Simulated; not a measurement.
# Si₂GeH (quartet): geometry optimisation

Aim: relax a generated start of Si₂GeH (quartet) and see which bonds hold.

Computed with an electronic-structure code, Gaussian basis. Level: UKS PBE0/def2-TZVP.

## Step 1: Where the work starts

4 atoms, charge 0, spin multiplicity 4.

Atoms are counted from 1 here; the program's logs count them from 0.

Bond lengths: Si1–Ge2 2.363 Å, Ge2–Si3 2.312 Å, Si3–H4 1.492 Å. Angles: Si1–Ge2–Si3 103.7°, Ge2–Si3–H4 110.3°.

The start was built by rule and, where that kept it together, relaxed with GFN2-xTB. Sticks and bond lists go by distance. No spin-orbit coupling is included. 

## Step 2: The run

Contents of in.yaml:

```yaml
crystal:
  periodic: [false, false, false]
  atoms:
    - {symbol: Si, position_ang: [-1.768924, -1.033238, -0.008987]}
    - {symbol: Ge, position_ang: [-0.085372, 0.624364, 0.005732]}
    - {symbol: Si, position_ang: [1.880017, -0.593219, -0.005917]}
    - {symbol: H, position_ang: [3.057083, 0.323503, 0.002159]}
basis:
  gaussian: {orbitals: def2-TZVP}
magnetization: {spin_polarized: true, initial_magnetization: 3}
hamiltonian: {xc: pbe0}
relax: {f_tol: 0.004, max_steps: 80}
```

Launch:

```sh
$ dft run in.yaml --threads 1 --pin off --events-out ev --progress --plain --max-ram 2176MiB
```

Log:

```text
Functional definition: PBE0
  name "PBE0"
  cite "Adamo & Barone, J. Chem. Phys. 110, 6158 (1999) doi:10.1063/1.478522"
  cite "Perdew, Burke & Ernzerhof, Phys. Rev. Lett. 77, 3865 (1996) doi:10.1103/PhysRevLett.77.3865"
  parent pbe
  parameter a = 0.25
  parameter kappa = 0.804
  parameter beta = 0.06672455060314922
  exchange = (1 - a)*pbe_x(kappa = kappa, mu = beta*pi^2/3) + a*exact_x
  correlation = pbe_c(beta = beta)
981 factors; their error is unknown
mean field evaluation 1: about -72270.3906 eV, gradient 1.3e1 eV
mean field evaluation 2: about -72267.7847 eV, gradient 2.0e1 eV
mean field evaluation 4: about -72271.4929 eV, gradient 1.6e0 eV
mean field evaluation 8: about -72271.5479 eV, gradient 1.1e-1 eV
mean field evaluation 16: about -72271.8858 eV, gradient 6.4e-3 eV
mean field evaluation 32: about -72271.8858 eV, gradient 1.1e-5 eV
mean field -72271.88576491 eV, -2655.9428142170 hartree, gradient 1.1e-5 eV, S^2 3.841697; 4 other end points of the search recorded, 0 dependent functions left out
the calculation of the forces begins
reference -72271.88579232 eV, -2655.9428152241 hartree; 32, 29 occupied and 96, 99 virtual orbitals, 981 factors
relax step   1: F+E_penalty+E_count = -72271.88576491 eV  Δ(F+E_penalty+E_count) = +0.000e0 eV  max|allowed force component| = 3.609e-1 eV/Å  Δτ_max = 0.0000 Å  (104 SCF iters, accepted)
these checks for a lower state are left out or cut short: starts, cluster_reference, orbital_swaps, neighbouring_geometries, increment
981 factors; their error is unknown
mean field -72271.96800304 eV, -2655.9458364122 hartree, gradient 4.7e-6 eV, S^2 3.853972; 0 other end points of the search recorded, 0 dependent functions left out
the calculation of the forces begins
reference -72271.96803100 eV, -2655.9458374398 hartree; 32, 29 occupied and 96, 99 virtual orbitals, 981 factors
relax step   2: F+E_penalty+E_count = -72271.96800304 eV  Δ(F+E_penalty+E_count) = -8.224e-2 eV  max|allowed force component| = 4.846e-1 eV/Å  Δτ_max = 0.1881 Å  (75 SCF iters, accepted)
these checks for a lower state are left out or cut short: starts, cluster_reference, orbital_swaps, neighbouring_geometries, increment
981 factors; their error is unknown
mean field evaluation 64: about -72272.0138 eV, gradient 1.6e-4 eV
mean field -72272.01382918 eV, -2655.9475204918 hartree, gradient 8.6e-6 eV, S^2 3.841285; 0 other end points of the search recorded, 0 dependent functions left out
the calculation of the forces begins
reference -72272.01385793 eV, -2655.9475215485 hartree; 32, 29 occupied and 96, 99 virtual orbitals, 981 factors
relax step   3: F+E_penalty+E_count = -72272.01382918 eV  Δ(F+E_penalty+E_count) = -4.583e-2 eV  max|allowed force component| = 4.212e-1 eV/Å  Δτ_max = 0.1667 Å  (60 SCF iters, accepted)
these checks for a lower state are left out or cut short: starts, cluster_reference, orbital_swaps, neighbouring_geometries, increment
981 factors; their error is unknown
mean field -72272.06594434 eV, -2655.9494356886 hartree, gradient 1.0e-5 eV, S^2 3.809415; 0 other end points of the search recorded, 0 dependent functions left out
the calculation of the forces begins
reference -72272.06597236 eV, -2655.9494367185 hartree; 32, 29 occupied and 96, 99 virtual orbitals, 981 factors
relax step   4: F+E_penalty+E_count = -72272.06594434 eV  Δ(F+E_penalty+E_count) = -5.212e-2 eV  max|allowed force component| = 6.738e-1 eV/Å  Δτ_max = 0.2000 Å  (62 SCF iters, accepted)
these checks for a lower state are left out or cut short: starts, cluster_reference, orbital_swaps, neighbouring_geometries, increment
981 factors; their error is unknown
mean field -72272.11144923 eV, -2655.9511079626 hartree, gradient 2.0e-5 eV, S^2 3.788765; 0 other end points of the search recorded, 0 dependent functions left out
the calculation of the forces begins
reference -72272.11147700 eV, -2655.9511089831 hartree; 32, 29 occupied and 96, 99 virtual orbitals, 981 factors
relax step   5: F+E_penalty+E_count = -72272.11144923 eV  Δ(F+E_penalty+E_count) = -4.550e-2 eV  max|allowed force component| = 3.569e-1 eV/Å  Δτ_max = 0.1190 Å  (59 SCF iters, accepted)
these checks for a lower state are left out or cut short: starts, cluster_reference, orbital_swaps, neighbouring_geometries, increment
981 factors; their error is unknown
mean field evaluation 96: about -72271.7837 eV, gradient 4.4e-1 eV
mean field -72272.13459585 eV, -2655.9519585853 hartree, gradient 1.8e-5 eV, S^2 3.767409; 0 other end points of the search recorded, 0 dependent functions left out
the calculation of the forces begins
reference -72272.13462429 eV, -2655.9519596302 hartree; 32, 29 occupied and 96, 99 virtual orbitals, 981 factors
relax step   6: F+E_penalty+E_count = -72272.13459585 eV  Δ(F+E_penalty+E_count) = -2.315e-2 eV  max|allowed force component| = 5.328e-1 eV/Å  Δτ_max = 0.1896 Å  (53 SCF iters, accepted)
these checks for a lower state are left out or cut short: starts, cluster_reference, orbital_swaps, neighbouring_geometries, increment
981 factors; their error is unknown
mean field -72272.16245287 eV, -2655.9529823116 hartree, gradient 2.6e-5 eV, S^2 3.765563; 0 other end points of the search recorded, 0 dependent functions left out
the calculation of the forces begins
reference -72272.16248113 eV, -2655.9529833502 hartree; 32, 29 occupied and 96, 99 virtual orbitals, 981 factors
relax step   7: F+E_penalty+E_count = -72272.16245287 eV  Δ(F+E_penalty+E_count) = -2.786e-2 eV  max|allowed force component| = 3.253e-1 eV/Å  Δτ_max = 0.1597 Å  (47 SCF iters, accepted)
these checks for a lower state are left out or cut short: starts, cluster_reference, orbital_swaps, neighbouring_geometries, increment
981 factors; their error is unknown
mean field -72272.17306018 eV, -2655.9533721234 hartree, gradient 2.4e-5 eV, S^2 3.763728; 0 other end points of the search recorded, 0 dependent functions left out
the calculation of the forces begins
reference -72272.17308869 eV, -2655.9533731709 hartree; 32, 29 occupied and 96, 99 virtual orbitals, 981 factors
relax step   8: F+E_penalty+E_count = -72272.17306018 eV  Δ(F+E_penalty+E_count) = -1.061e-2 eV  max|allowed force component| = 1.449e-1 eV/Å  Δτ_max = 0.1960 Å  (50 SCF iters, accepted)
these checks for a lower state are left out or cut short: starts, cluster_reference, orbital_swaps, neighbouring_geometries, increment
981 factors; their error is unknown
mean field evaluation 128: about -72272.1806 eV, gradient 8.2e-6 eV
mean field -72272.18064559 eV, -2655.9536508819 hartree, gradient 8.3e-6 eV, S^2 3.763964; 0 other end points of the search recorded, 0 dependent functions left out
the calculation of the forces begins
reference -72272.18067403 eV, -2655.9536519270 hartree; 32, 29 occupied and 96, 99 virtual orbitals, 981 factors
relax step   9: F+E_penalty+E_count = -72272.18064559 eV  Δ(F+E_penalty+E_count) = -7.585e-3 eV  max|allowed force component| = 4.817e-2 eV/Å  Δτ_max = 0.0513 Å  (47 SCF iters, accepted)
these checks for a lower state are left out or cut short: starts, cluster_reference, orbital_swaps, neighbouring_geometries, increment
981 factors; their error is unknown
mean field -72272.18135316 eV, -2655.9536768845 hartree, gradient 2.8e-5 eV, S^2 3.763921; 0 other end points of the search recorded, 0 dependent functions left out
the calculation of the forces begins
reference -72272.18138162 eV, -2655.9536779305 hartree; 32, 29 occupied and 96, 99 virtual orbitals, 981 factors
relax step  10: F+E_penalty+E_count = -72272.18135316 eV  Δ(F+E_penalty+E_count) = -7.076e-4 eV  max|allowed force component| = 4.573e-2 eV/Å  Δτ_max = 0.0241 Å  (43 SCF iters, accepted)
these checks for a lower state are left out or cut short: starts, cluster_reference, orbital_swaps, neighbouring_geometries, increment
981 factors; their error is unknown
mean field -72272.18215799 eV, -2655.9537064616 hartree, gradient 2.1e-5 eV, S^2 3.763980; 0 other end points of the search recorded, 0 dependent functions left out
the calculation of the forces begins
reference -72272.18218651 eV, -2655.9537075095 hartree; 32, 29 occupied and 96, 99 virtual orbitals, 981 factors
relax step  11: F+E_penalty+E_count = -72272.18215799 eV  Δ(F+E_penalty+E_count) = -8.048e-4 eV  max|allowed force component| = 2.524e-2 eV/Å  Δτ_max = 0.0398 Å  (46 SCF iters, accepted)
these checks for a lower state are left out or cut short: starts, cluster_reference, orbital_swaps, neighbouring_geometries, increment
981 factors; their error is unknown
mean field -72272.18234849 eV, -2655.9537134622 hartree, gradient 2.2e-5 eV, S^2 3.764016; 0 other end points of the search recorded, 0 dependent functions left out
the calculation of the forces begins
reference -72272.18237704 eV, -2655.9537145117 hartree; 32, 29 occupied and 96, 99 virtual orbitals, 981 factors
relax step  12: F+E_penalty+E_count = -72272.18234849 eV  Δ(F+E_penalty+E_count) = -1.905e-4 eV  max|allowed force component| = 4.886e-3 eV/Å  Δτ_max = 0.0259 Å  (42 SCF iters, accepted)
these checks for a lower state are left out or cut short: starts, cluster_reference, orbital_swaps, neighbouring_geometries, increment
981 factors; their error is unknown
mean field evaluation 160: about -72271.8469 eV, gradient 1.6e-1 eV
mean field -72272.18235355 eV, -2655.9537136485 hartree, gradient 2.7e-5 eV, S^2 3.764020; 0 other end points of the search recorded, 0 dependent functions left out
the calculation of the forces begins
reference -72272.18238212 eV, -2655.9537146982 hartree; 32, 29 occupied and 96, 99 virtual orbitals, 981 factors
relax step  13: F+E_penalty+E_count = -72272.18235355 eV  Δ(F+E_penalty+E_count) = -5.069e-6 eV  max|allowed force component| = 9.269e-4 eV/Å  Δτ_max = 0.0044 Å  (38 SCF iters, accepted)
981 factors; their error is unknown
mean field evaluation 192: about -72271.6616 eV, gradient 3.3e0 eV
mean field -72272.18235355 eV, -2655.9537136485 hartree, gradient 2.7e-5 eV, S^2 3.764020; 4 other end points of the search recorded, 0 dependent functions left out
the calculation of the forces begins
reference -72272.18238212 eV, -2655.9537146982 hartree; 32, 29 occupied and 96, 99 virtual orbitals, 981 factors
Total energy: -72272.18238212 eV, -2655.9537146982 hartree
Atom 0 at    -2.139501    -0.333808    -0.002494 Å, force     0.000589     0.000096     0.000001 eV/Å
Atom 1 at     0.186655    -0.375683    -0.003485 Å, force    -0.000748    -0.000136    -0.000001 eV/Å
Atom 2 at     2.488280    -0.751505    -0.007524 Å, force     0.000256     0.000927     0.000008 eV/Å
Atom 3 at     2.547370     0.782405     0.006489 Å, force    -0.000097    -0.000888    -0.000008 eV/Å
Dipole moment:    -0.147089     0.047746     0.000475 e Å
```

It took 2 min on 1 thread of Intel Xeon Platinum 8488C, shared host; peak memory 0.4 GiB.

The steps of the relaxation:

```tsv
step	energy from step 1 (eV)	largest force component (eV/Å)
1	0.0000	0.3609
2	-0.0822	0.4846
3	-0.1281	0.4212
4	-0.1802	0.6738
5	-0.2257	0.3569
6	-0.2488	0.5328
7	-0.2767	0.3253
8	-0.2873	0.1449
9	-0.2949	0.0482
10	-0.2956	0.0457
11	-0.2964	0.0252
12	-0.2966	0.0049
13	-0.2966	0.0009
```

Bond lengths before and after, largest changes first:

```tsv
bond	before (Å)	after (Å)	change (Å)
Si3–H4	1.492	1.535	+0.043
Si1–Ge2	2.363	2.327	-0.036
Ge2–Si3	2.312	2.332	+0.020
```

Mulliken charges at the end point, from the report:

```tsv
atom	value (e)
Si1	-0.01
Ge2	0.12
Si3	-0.13
H4	0.02
```

At the end: Bond lengths: Si1–Ge2 2.327 Å, Ge2–Si3 2.332 Å, Si3–H4 1.535 Å. Angles: Si1–Ge2–Si3 171.8°, Ge2–Si3–H4 82.9°.

## Step 3: Summary of results

```
                  quantity           value
                     steps              13
             energy gained        0.297 eV
shift from the start (rms)         0.801 Å
              total energy  -72272.1824 eV
             dipole moment          0.74 D
                      ⟨S²⟩           3.764
```

The bonds of the start are those of the end. Si3–H4 went from 1.492 to 1.535 Å. No vibrations were run, so this is a stationary point, not a proven minimum, and this spin need not be the ground state's.
